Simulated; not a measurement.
The system is ScIn.

```xyz
2
Lattice="3.1949 0.0000 0.0000 0.0000 3.1949 0.0000 0.0000 0.0000 4.3797" Properties=species:S:1:pos:R:3 pbc="T T T"
In    1.5975    1.5975    2.1899
Sc    0.0000    0.0000    0.0000
```

The cell comes from a database or a generator and needn't be the stable form of this composition.

```yaml
Program: an electronic-structure code
Task: relaxation of cell and atoms
Functional: PBEsol
Dispersion: D3(BJ)+ATM
Potentials_or_basis: PseudoDojo PBEsol stringent
Cutoff: 1116 eV
Density_cutoff: 4463 eV
k_mesh: 8 × 8 × 6
Occupations: fermi-dirac, width 0.05 eV
Spin: no spin polarisation
```

At the start: volume 22.35 Å³/atom.

Question: Where does the relaxation end?

Answer: Over 6 steps the energy falls by 29.8 meV/atom and the volume is 20.78 Å³/atom (-7.0 %); space group P4/mmm (No. 123, to 0.05 Å).

Step by step:
| step | energy change (eV) | largest force (eV/Å) | volume (Å³) |
| --- | --- | --- | --- |
| 1 | 0.0000 | 0.0000 | 44.71 |
| 2 | -0.0483 | 0.0000 | 40.22 |
| 3 | -0.0597 | 0.0000 | 41.70 |
| 4 | -0.0599 | 0.0000 | 41.57 |
| 5 | -0.0600 | 0.0000 | 41.56 |
| 6 | -0.0597 | 0.0000 | 41.56 |

Final structure:
```cif
data_structure
_symmetry_space_group_name_H-M 'P 1'
_symmetry_Int_Tables_number 1
_cell_length_a 3.1480
_cell_length_b 3.1480
_cell_length_c 4.1937
_cell_angle_alpha 90.000
_cell_angle_beta 90.000
_cell_angle_gamma 90.000
_cell_volume 41.56
loop_
_atom_site_label
_atom_site_type_symbol
_atom_site_fract_x
_atom_site_fract_y
_atom_site_fract_z
_atom_site_occupancy
In1 In 0.50000 0.50000 0.50000 1
Sc1 Sc 0.00000 0.00000 0.00000 1
```

Caveat: pairwise dispersion overbinds metals, which lowers pressure and volume.

Timing: the run behind this (2 atoms in its input) took 12 s of wall time on 2 threads of Intel Xeon 6975P-C (Granite Rapids). The host was shared, and the program was a development build.
